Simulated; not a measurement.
# CaWO4: one candidate structure, part 2 of 3

Aim: relax CaWO4 from this start, structure listed in a database for this formula (C2/c, No. 15), and see where it ends.

DFT PBE, scalar-relativistic, plane waves, PAW.

### 3 A loose first relaxation

The input, input.yaml:

```yaml
crystal:
  lattice:
    - [3.7058641837, -5.687222, 0.0]
    - [3.7058641837, 5.687222, 0.0]
    - [-3.6071280084, 0.0, 3.8669311874]
  atoms:
    - { symbol: Ca, position: [0.627527, 0.372473, 0.75] }
    - { symbol: Ca, position: [0.372473, 0.627527, 0.25] }
    - { symbol: W, position: [0.116432, 0.883568, 0.75] }
    - { symbol: W, position: [0.883568, 0.116432, 0.25] }
    - { symbol: O, position: [0.938902, 0.358789, 0.158048] }
    - { symbol: O, position: [0.641211, 0.061098, 0.341952] }
    - { symbol: O, position: [0.061098, 0.641211, 0.841952] }
    - { symbol: O, position: [0.358789, 0.938902, 0.658048] }
    - { symbol: O, position: [0.273271, 0.20704, 0.148607] }
    - { symbol: O, position: [0.79296, 0.726729, 0.351393] }
    - { symbol: O, position: [0.726729, 0.79296, 0.851393] }
    - { symbol: O, position: [0.20704, 0.273271, 0.648607] }
basis:
  ecutwfc: 420
kpoints:
  mp_grid: { grid: [4, 4, 4] }
hamiltonian:
  xc: pbe
scf:
  occupations: { method: gaussian, width: 0.1 }
  lower_state_search: "off"
output:
  forces: true
  stress: true
  eigenvalues: true
relax:
  adjacent_minimum: "off"
  f_tol: 0.04
  max_steps: 70
  cell: { stress_tol: 0.4 }
```

Command:

```console
> dft run input.yaml --threads 1 --pin off --max-ram 2560MiB --backend cpu --events-out ev --progress --plain --runs-dir out
```

Standard output:

```text
Warning: RAYON_NUM_THREADS=1 ignored (pool sized by the plan → 1); use --threads N
Engine: dft, aarch64-unknown-linux-gnu
Pseudopotentials: kind: paw
Pseudopotential: Ca, paw, valence charge 10, recommended cutoff 420 eV (normal), Ca.paw
Pseudopotential: W, paw, valence charge 14, recommended cutoff 420 eV (normal), W.paw
Pseudopotential: O, paw, valence charge 6, recommended cutoff 420 eV (normal), O.paw
Functional definition: PBE
  parameter kappa = 0.804
  parameter beta = 0.06672455060314922
  exchange = pbe_x(kappa = kappa, mu = beta*pi^2/3)
  correlation = pbe_c(beta = beta)
Crystal: 12 atoms, lattice volume = 162.999 Å³
Basis set: ecut = 420 eV, 3181 PW (Γ), exchange–correlation on 96×96×72 points (8 copies of the dense FFT grid, shifted against one another)
Bands: 60, of which v1, the nominal top of the filled ones, is band 48 counted from 1 (47 counted from 0)
Symmetry: 4 space group operations
Space group: C2/c (ITA 15), of the structure as read, at distance tolerance 5.5e-5 Å
k-points: 24 of 64
Non-local potential: Ca, projectors of the file, l = 0: 3, l = 1: 2, l = 2: 2
Non-local potential: W, projectors of the file, l = 0: 3, l = 1: 2, l = 2: 2, l = 3: 1
Non-local potential: O, projectors of the file, l = 0: 2, l = 1: 2, l = 2: 1
PAW form: soft (Blöchl's): semilocal exchange-correlation on the pseudo side does not see the compensation charge
PAW one-centre angular grid: Ca, 110 points (default); XC on 64 Gauss nodes
PAW one-centre angular grid: W, 590 points (default); XC on 64 Gauss nodes
PAW one-centre angular grid: O, 110 points (default); XC on 64 Gauss nodes
Initial density: superposition of atomic densities (neutral atoms: chi_scale 0, normalization atom), corrected by the library's trained network
Initial wavefunctions: pseudopotential atomic-orbital guess
Functional: x = pbe(κ = 0.804, μ = 0.2195149727645171), c = pbe(β = 0.06672455060314922)
SCF iter   1: F=—  HF=-28954.855486 eV  |F-HF|=—  |Δ(HF+E_count)|=         —  Δρ=1.59e-3  dr2=2.76e-3  ethr=1.77e-3  ⟨swp⟩=9.5  Hψ=6775  notcnv=0
preconditioner: auto → Resta (q_TF=auto, 2.498 Å⁻¹)  ε∞=4.5  [insulator: Δε(μ)=3.763 eV  Ē_g=13.549 eV  σ=0.100 eV  W_gap=1.00  n_scr=36 (ndim 8)  ℏωp=25.4 eV  f_vac=0.048  D(μ)=0.00/eV (n_scr^D=0)  ε∞_Penn≈4.5]
SCF iter   2: F=—  HF=-28954.856696 eV  |F-HF|=—  |Δ(HF+E_count)|=   1.21e-3  Δρ=8.72e-4  dr2=4.83e-4  ethr=2.88e-6  ⟨swp⟩=2.0  Hψ=2798  notcnv=0
SCF iter   3: F=—  HF=-28954.857172 eV  |F-HF|=—  |Δ(HF+E_count)|=   4.76e-4  Δρ=4.11e-4  dr2=1.52e-4  ethr=5.03e-7  ⟨swp⟩=2.0  Hψ=1938  notcnv=0
SCF iter   4: F=—  HF=-28954.857343 eV  |F-HF|=—  |Δ(HF+E_count)|=   1.70e-4  Δρ=7.50e-5  dr2=7.23e-6  ethr=1.58e-7  ⟨swp⟩=2.0  Hψ=1782  notcnv=0
SCF iter   5: F=—  HF=-28954.857278 eV  |F-HF|=—  |Δ(HF+E_count)|=   6.48e-5  Δρ=2.01e-5  dr2=6.58e-7  ethr=7.53e-9  ⟨swp⟩=2.2  Hψ=1943  notcnv=0
SCF iter   6: F=—  HF=-28954.857278 eV  |F-HF|=—  |Δ(HF+E_count)|=   4.34e-7  Δρ=1.87e-5  dr2=5.75e-7  ethr=1.04e-10  ⟨swp⟩=11.1  Hψ=7130  notcnv=0
SCF iter   7: F=-28954.857278 eV  HF=-28954.857278 eV  |F-HF|=3.35e-10  |Δ(HF+E_count)|=   6.15e-8  Δρ=5.61e-6  dr2=5.07e-8  ethr=1.04e-10  ⟨swp⟩=3.0  Hψ=5289  notcnv=0
SCF 1 converged in 7 iterations: F = -28954.857278 eV  dr2 = 5.07e-8
relax step   1: F+E_penalty+E_count = -28954.85727830 eV  Δ(F+E_penalty+E_count) = +0.000e0 eV  max|allowed force component| = 8.782e-1 eV/Å  Δτ_max = 0.0000 Å  P = -5.448 GPa  Ω = 162.999 Å³  (7 SCF iters, dr2 threshold 1.00e-7 eV, accepted)
Crystal: 12 atoms, lattice volume = 160.433 Å³
Basis set: ecut = 420 eV, 3121 PW (Γ), exchange–correlation on 96×96×72 points (8 copies of the dense FFT grid, shifted against one another)
Initial density: handed on by an earlier stage of this run
Initial wavefunctions: those handed on with the density
iter 1 solved again at ethr=4.02e-5 eV; its pass at ethr=3.10e-3 eV (dr2=3.86e-2 eV) is discarded
SCF iter   1: F=—  HF=-28955.029254 eV  |F-HF|=—  |Δ(HF+E_count)|=         —  Δρ=5.63e-3  dr2=4.00e-2  ethr=4.02e-5  ⟨swp⟩=1.0  Hψ=6664  notcnv=0
preconditioner: auto → Resta (q_TF=auto, 2.504 Å⁻¹)  ε∞=4.4  [insulator: Δε(μ)=4.055 eV  Ē_g=13.824 eV  σ=0.100 eV  W_gap=1.00  n_scr=36 (ndim 8)  ℏωp=25.6 eV  f_vac=0.041  D(μ)=0.00/eV (n_scr^D=0)  ε∞_Penn≈4.4]
SCF iter   2: F=—  HF=-28955.019674 eV  |F-HF|=—  |Δ(HF+E_count)|=   9.58e-3  Δρ=2.47e-3  dr2=8.37e-3  ethr=4.02e-5  ⟨swp⟩=2.0  Hψ=2032  notcnv=0
SCF iter   3: F=—  HF=-28955.018544 eV  |F-HF|=—  |Δ(HF+E_count)|=   1.13e-3  Δρ=1.30e-3  dr2=3.08e-3  ethr=8.72e-6  ⟨swp⟩=2.5  Hψ=2445  notcnv=0
SCF iter   4: F=—  HF=-28955.018101 eV  |F-HF|=—  |Δ(HF+E_count)|=   4.43e-4  Δρ=4.06e-4  dr2=2.51e-4  ethr=3.21e-6  ⟨swp⟩=2.0  Hψ=1969  notcnv=0
SCF iter   5: F=—  HF=-28955.018071 eV  |F-HF|=—  |Δ(HF+E_count)|=   3.02e-5  Δρ=8.71e-5  dr2=1.17e-5  ethr=2.61e-7  ⟨swp⟩=2.0  Hψ=2012  notcnv=0
SCF iter   6: F=—  HF=-28955.018081 eV  |F-HF|=—  |Δ(HF+E_count)|=   9.89e-6  Δρ=9.54e-5  dr2=1.47e-5  ethr=1.21e-8  ⟨swp⟩=2.0  Hψ=2206  notcnv=0
SCF iter   7: F=-28955.018079 eV  HF=-28955.018079 eV  |F-HF|=1.41e-7  |Δ(HF+E_count)|=   1.80e-6  Δρ=1.33e-5  dr2=3.03e-7  ethr=1.25e-9  ⟨swp⟩=6.0  Hψ=6931  notcnv=0
SCF 2 converged in 7 iterations: F = -28955.018079 eV  dr2 = 3.03e-7
relax step   2: F+E_penalty+E_count = -28955.01807936 eV  Δ(F+E_penalty+E_count) = -1.608e-1 eV  max|allowed force component| = 1.086e-1 eV/Å  Δτ_max = 0.0400 Å  P = +0.401 GPa  Ω = 160.433 Å³  energy of the carried Pulay correction = +9.382e-3 eV  (7 SCF iters, dr2 threshold 1.20e-6 eV, accepted)
Crystal: 12 atoms, lattice volume = 161.924 Å³
Basis set: ecut = 420 eV, 3161 PW (Γ), exchange–correlation on 96×96×72 points (8 copies of the dense FFT grid, shifted against one another)
iter 1 solved again at ethr=1.69e-5 eV; its pass at ethr=3.10e-3 eV (dr2=1.62e-2 eV) is discarded
SCF iter   1: F=—  HF=-28955.031063 eV  |F-HF|=—  |Δ(HF+E_count)|=         —  Δρ=2.86e-3  dr2=1.69e-2  ethr=1.69e-5  ⟨swp⟩=1.0  Hψ=6711  notcnv=0
preconditioner: auto → Resta (q_TF=auto, 2.501 Å⁻¹)  ε∞=4.4  [insulator: Δε(μ)=4.023 eV  Ē_g=13.813 eV  σ=0.100 eV  W_gap=1.00  n_scr=36 (ndim 8)  ℏωp=25.4 eV  f_vac=0.045  D(μ)=0.00/eV (n_scr^D=0)  ε∞_Penn≈4.4]
SCF iter   2: F=—  HF=-28955.028392 eV  |F-HF|=—  |Δ(HF+E_count)|=   2.67e-3  Δρ=1.61e-3  dr2=3.06e-3  ethr=1.69e-5  ⟨swp⟩=2.1  Hψ=1834  notcnv=0
SCF iter   3: F=—  HF=-28955.027985 eV  |F-HF|=—  |Δ(HF+E_count)|=   4.06e-4  Δρ=8.18e-4  dr2=1.05e-3  ethr=3.19e-6  ⟨swp⟩=2.0  Hψ=2008  notcnv=0
SCF iter   4: F=—  HF=-28955.027801 eV  |F-HF|=—  |Δ(HF+E_count)|=   1.85e-4  Δρ=1.65e-4  dr2=5.09e-5  ethr=1.09e-6  ⟨swp⟩=2.2  Hψ=2178  notcnv=0
SCF iter   5: F=—  HF=-28955.027814 eV  |F-HF|=—  |Δ(HF+E_count)|=   1.33e-5  Δρ=6.73e-5  dr2=7.22e-6  ethr=5.30e-8  ⟨swp⟩=2.0  Hψ=1975  notcnv=0
SCF iter   6: F=—  HF=-28955.027817 eV  |F-HF|=—  |Δ(HF+E_count)|=   2.80e-6  Δρ=5.65e-5  dr2=5.07e-6  ethr=1.25e-9  ⟨swp⟩=8.8  Hψ=6718  notcnv=0
SCF iter   7: F=-28955.027817 eV  HF=-28955.027817 eV  |F-HF|=1.00e-8  |Δ(HF+E_count)|=   1.96e-8  Δρ=1.52e-5  dr2=3.85e-7  ethr=1.25e-9  ⟨swp⟩=3.1  Hψ=5084  notcnv=0
SCF 3 converged in 7 iterations: F = -28955.027817 eV  dr2 = 3.85e-7
relax step   3: F+E_penalty+E_count = -28955.02781696 eV  Δ(F+E_penalty+E_count) = -9.738e-3 eV  max|allowed force component| = 1.137e-1 eV/Å  Δτ_max = 0.0257 Å  P = +0.323 GPa  Ω = 161.924 Å³  energy of the carried Pulay correction = +3.915e-3 eV  (7 SCF iters, dr2 threshold 1.20e-6 eV, accepted)
[... 12 lines left out ...]
relax step   4: F+E_penalty+E_count = -28955.03505451 eV  Δ(F+E_penalty+E_count) = -7.238e-3 eV  max|allowed force component| = 1.088e-1 eV/Å  Δτ_max = 0.0318 Å  P = -0.002 GPa  Ω = 162.535 Å³  energy of the carried Pulay correction = +1.687e-3 eV  (7 SCF iters, dr2 threshold 1.20e-6 eV, accepted)
[... 12 lines left out ...]
relax step   5: F+E_penalty+E_count = -28955.04137879 eV  Δ(F+E_penalty+E_count) = -6.324e-3 eV  max|allowed force component| = 6.300e-2 eV/Å  Δτ_max = 0.0212 Å  P = -0.083 GPa  Ω = 162.143 Å³  energy of the carried Pulay correction = +3.116e-3 eV  (7 SCF iters, dr2 threshold 7.87e-7 eV, accepted)
[... 11 lines left out ...]
relax step   6: F+E_penalty+E_count = -28955.04258432 eV  Δ(F+E_penalty+E_count) = -1.206e-3 eV  max|allowed force component| = 1.804e-2 eV/Å  Δτ_max = 0.0114 Å  P = +0.026 GPa  Ω = 162.112 Å³  energy of the carried Pulay correction = +3.226e-3 eV  (6 SCF iters, dr2 threshold 2.48e-7 eV, accepted)
Initial wavefunctions: pseudopotential atomic-orbital guess (no wavefunctions were taken with the density)
iter 1 solved again at ethr=3.16e-8 eV; its pass at ethr=3.10e-3 eV (dr2=3.04e-5 eV) is discarded
SCF iter   1: F=—  HF=-28955.043949 eV  |F-HF|=—  |Δ(HF+E_count)|=         —  Δρ=2.19e-4  dr2=7.80e-6  ethr=3.16e-8  ⟨swp⟩=3.9  Hψ=10635  notcnv=0
preconditioner: auto → Resta (q_TF=auto, 2.500 Å⁻¹)  ε∞=4.4  [insulator: Δε(μ)=4.114 eV  Ē_g=13.825 eV  σ=0.100 eV  W_gap=1.00  n_scr=36 (ndim 8)  ℏωp=25.4 eV  f_vac=0.044  D(μ)=0.00/eV (n_scr^D=0)  ε∞_Penn≈4.4]
SCF iter   2: F=—  HF=-28955.043938 eV  |F-HF|=—  |Δ(HF+E_count)|=   1.14e-5  Δρ=1.13e-4  dr2=2.02e-6  ethr=8.12e-9  ⟨swp⟩=2.8  Hψ=2243  notcnv=0
SCF iter   3: F=—  HF=-28955.044009 eV  |F-HF|=—  |Δ(HF+E_count)|=   7.14e-5  Δρ=2.34e-5  dr2=8.32e-7  ethr=2.11e-9  ⟨swp⟩=2.0  Hψ=2208  notcnv=0
SCF iter   4: F=-28955.044009 eV  HF=-28955.044009 eV  |F-HF|=1.27e-8  |Δ(HF+E_count)|=   2.26e-8  Δρ=2.98e-6  dr2=3.95e-9  ethr=8.00e-12  ⟨swp⟩=7.5  Hψ=7474  notcnv=0
SCF 7 converged in 4 iterations: F = -28955.044009 eV  dr2 = 3.95e-9
relax step   7: F+E_penalty+E_count = -28955.04400916 eV  Δ(F+E_penalty+E_count) = -1.425e-3 eV  max|allowed force component| = 1.820e-2 eV/Å  Δτ_max = 0.0000 Å  P = +0.031 GPa  Ω = 162.112 Å³  stress off target by 1.98e-1 GPa  SCF on the basis re-selected at this cell (its energy is not comparable with the rows above)  (4 SCF iters)
basis re-selected at this cell: Δ(F+E_penalty+E_count) = -1.425e-3 eV, ΔP = +0.005 GPa vs the last step (what re-selecting the basis moved, of the pressure what is left beyond the Pulay correction that the steps carried, after the strain that the cell walked since its last selection, with what the two solves' SCF thresholds leave and, on support functions, any second-order correction that the steps lacked; it is no measure of the basis error at this ecutwfc). This SCF's stress stands 1.98e-1 GPa from its target on what of the cell is left free (relax.cell.stress_tol is 4.00e-1 GPa) and its largest allowed force component is 1.82e-2 eV/Å (relax.f_tol is 4.00e-2 eV/Å): within both
SCF converged after 4 iterations
Free energy (F): -28955.044009 eV
Harris-Foulkes:  -28955.044009 eV  (|F-HF|=1.27e-8)
Internal energy: -28955.044009 eV  (E = F + TS)
E sigma→0 (E₀):  -28955.044009 eV
Fermi energy:    8.902303 eV
--- Per-component energies (eV) ---
  E_band       = -838.780228
  E_kinetic    = 2847.151671
  E_local      = -6543.253353  (includes V_loc(G=0)·N_el)
  E_nonlocal   = 509.124193
  E_hartree    = 2289.315841
  E_xc         = -1396.051420
  E_vxc        = -1568.883130  (∫ρ·V_xc dr)
  E_paw        = -20104.132813  (= ΣΔE_a)
  E_vpaw       = -661.570499  (= ΣTr[D̂ρ^β])
  E_aug_tail   = 0.019621  (compensation charges beyond the density's cutoff)
  E_ewald      = -6557.217750
  E_smearing   = -0.000000  (= −TS)
  E_closure    = 0.000000  (closes the sum)
  Σ components = -28955.044009   (vs F -28955.044009, Δ=0.00e0)
--- Forces (eV/Å), atoms counted from 1 ---
  atom   1  Ca     0.00000000     0.00558777     0.00000000
  atom   2  Ca     0.00000000    -0.00558777    -0.00000000
  atom   3  W     -0.00000000     0.01820289     0.00000000
  atom   4  W      0.00000000    -0.01820289     0.00000000
  atom   5  O      0.01370291     0.00309662    -0.00205013
  atom   6  O     -0.01370291     0.00309662     0.00205013
  atom   7  O     -0.01370291    -0.00309662     0.00205013
  atom   8  O      0.01370291    -0.00309662    -0.00205013
  atom   9  O     -0.00146258    -0.00786311     0.00238863
  atom  10  O      0.00146258    -0.00786311    -0.00238863
  atom  11  O      0.00146258     0.00786311    -0.00238863
  atom  12  O     -0.00146258     0.00786311     0.00238863
  max |Σ_I F_I| component: 1.73e-18 eV/Å
--- Stress (GPa, compression-positive) ---
        0.176098       0.000000      -0.046871
        0.000000       0.109020      -0.000000
       -0.046871      -0.000000      -0.191806
  P = ⅓ Tr σ = 0.0311 GPa (0.311 kbar)
--- Band table (eV; the first three rows and the last of 24) ---
  k-point 0: bands = ["-66.6975", "-66.6969", "-31.1271", "-31.1218", "-31.1166", "-31.1159", "-31.1108", "-31.1038", "-30.9703", "-30.9575", "-12.2105", "-12.0956", "-12.0914", "-12.0909", "-12.0850", "-11.9515", "-10.3403", "-9.3712", "-9.2408", "-9.1679", "-9.1373", "-9.1255", "-9.0207", "-9.0017", "2.3875", "2.6892", "2.7252", "2.7346", "2.8314", "3.1317", "3.3748", "3.8452", "3.8588", "3.8904", "3.9471", "4.2112", "5.0098", "5.0328", "5.2515", "5.5899", "5.7079", "5.7194", "5.7499", "5.7618", "6.1755", "6.5232", "6.8211", "6.8453", "10.9593", "11.4233", "11.6613", "11.6833", "12.6547", "12.9262", "12.9708", "13.3640", "13.3906", "13.3988", "13.8524", "14.2462"]
  k-point 1: bands = ["-66.6974", "-66.6970", "-31.1271", "-31.1232", "-31.1160", "-31.1145", "-31.1134", "-31.1051", "-30.9658", "-30.9591", "-12.2144", "-12.1339", "-12.1258", "-12.0992", "-12.0504", "-11.9511", "-10.0325", "-9.5267", "-9.3031", "-9.2065", "-9.1764", "-9.0721", "-9.0424", "-9.0229", "2.4632", "2.5596", "2.7269", "2.9860", "3.0069", "3.3385", "3.4812", "3.6079", "3.7385", "3.7746", "3.9574", "4.2938", "4.8792", "5.1348", "5.1377", "5.4740", "5.7085", "5.7979", "5.8325", "5.9019", "6.3343", "6.3794", "6.4012", "6.6829", "11.1155", "11.4761", "11.5509", "11.8080", "12.6158", "12.8566", "13.2044", "13.3712", "13.6413", "13.6419", "14.1034", "14.3814"]
  k-point 2: bands = ["-66.6972", "-66.6972", "-31.1258", "-31.1258", "-31.1146", "-31.1146", "-31.1089", "-31.1089", "-30.9629", "-30.9629", "-12.1896", "-12.1896", "-12.1054", "-12.1054", "-11.9846", "-11.9846", "-9.7590", "-9.7590", "-9.3178", "-9.3178", "-9.1444", "-9.1444", "-8.9951", "-8.9951", "2.5543", "2.5543", "2.8483", "2.8483", "3.2610", "3.2610", "3.5948", "3.5948", "3.8872", "3.8872", "4.1271", "4.1271", "4.9211", "4.9211", "5.2909", "5.2909", "5.6888", "5.6888", "5.8541", "5.8541", "6.3192", "6.3192", "6.4085", "6.4085", "11.1840", "11.1840", "11.7347", "11.7347", "12.8248", "12.8248", "13.1262", "13.1262", "13.7090", "13.7090", "14.3774", "14.3774"]
  k-point 23: bands = ["-66.6972", "-66.6972", "-31.1232", "-31.1232", "-31.1195", "-31.1195", "-31.1065", "-31.1065", "-30.9629", "-30.9629", "-12.1876", "-12.1876", "-12.1095", "-12.1095", "-11.9825", "-11.9825", "-9.7591", "-9.7591", "-9.3125", "-9.3125", "-9.1529", "-9.1529", "-8.9921", "-8.9921", "2.5511", "2.5511", "2.8451", "2.8451", "3.2726", "3.2726", "3.6095", "3.6095", "3.8785", "3.8785", "4.1325", "4.1325", "4.8943", "4.8943", "5.2871", "5.2871", "5.7028", "5.7028", "5.8464", "5.8464", "6.3172", "6.3172", "6.4141", "6.4141", "11.1850", "11.1850", "11.7353", "11.7353", "12.8330", "12.8330", "13.1490", "13.1490", "13.6875", "13.6875", "14.3746", "14.3746"]
--- Relaxed structure (6 steps of the walk, 6 accepted, 1 SCFs on fresh bases) ---
  F+E_penalty+E_count = -28955.04400916 eV   max|allowed force component| = 1.820e-2 eV/Å   (the final SCF, on the basis selected at the relaxed cell)
  cell:  # Å, volume = 162.1125 Å³
    - [3.743174725221443, -5.7521687093270675, -0.04428441748603792]
    - [3.743174725221443, 5.7521687093270675, -0.04428441748603792]
    - [-3.689653616264513, 0.0, 3.808215937188752]
  atoms:
    - { symbol: Ca, position: [0.6252017125718734, 0.3747982874281264, 0.75] }
    - { symbol: Ca, position: [0.3747982874281263, 0.6252017125718733, 0.25] }
    - { symbol: W, position: [0.12437485784030633, 0.8756251421596937, 0.75] }
    - { symbol: W, position: [0.8756251421596936, 0.12437485784030626, 0.25] }
    - { symbol: O, position: [0.9384341056251124, 0.35880968414878095, 0.1562316722110293] }
    - { symbol: O, position: [0.6411903158512191, 0.061565894374887575, 0.3437683277889706] }
    - { symbol: O, position: [0.061565894374887575, 0.6411903158512191, 0.8437683277889707] }
    - { symbol: O, position: [0.3588096841487808, 0.9384341056251123, 0.6562316722110292] }
    - { symbol: O, position: [0.2815392739711956, 0.2027487597934172, 0.14094162976602045] }
    - { symbol: O, position: [0.7972512402065829, 0.7184607260288044, 0.3590583702339796] }
    - { symbol: O, position: [0.7184607260288042, 0.7972512402065827, 0.8590583702339795] }
    - { symbol: O, position: [0.20274875979341717, 0.28153927397119566, 0.6409416297660206] }
```

It took 86 s on 1 thread of Arm Neoverse V2, shared host; peak memory 0.52 GiB.

Step by step:

```csv
step,E - E(step 1) (eV/cell),largest force component (eV/Å),pressure (GPa),volume (Å³)
1,0.0000,0.8782,-5.45,163.00
2,-0.1608,0.1086,0.40,160.43
3,-0.1705,0.1137,0.32,161.92
4,-0.1778,0.1088,0.00,162.54
5,-0.1841,0.0630,-0.08,162.14
6,-0.1853,0.0180,0.03,162.11
7,-0.1867,0.0182,0.03,162.11
```

Step 1 is the start. Step 7 repeats the geometry before it on a plane-wave basis chosen anew for that cell, so its energy need not be comparable with the rows above.

Lengths and angles in the start's conventional setting:

|  | before | after | change |
| --- | --- | --- | --- |
| a (Å) | 7.412 | 7.487 | +1.0 % |
| b (Å) | 11.374 | 11.504 | +1.1 % |
| c (Å) | 5.288 | 5.302 | +0.3 % |
| β (°) | 133.01 | 134.77 | +1.3 % |
| volume (Å³/atom) | 13.58 | 13.51 | -0.5 % |
| shortest distance (Å) | 1.821 | 1.800 | -1.2 % |
| space group (0.01 Å) | C2/c | C2/c | same |

Forces and stress were held to the start's 4 operations: a distortion of lower symmetry was not tested.

(Part 2 of 3 ends here.)
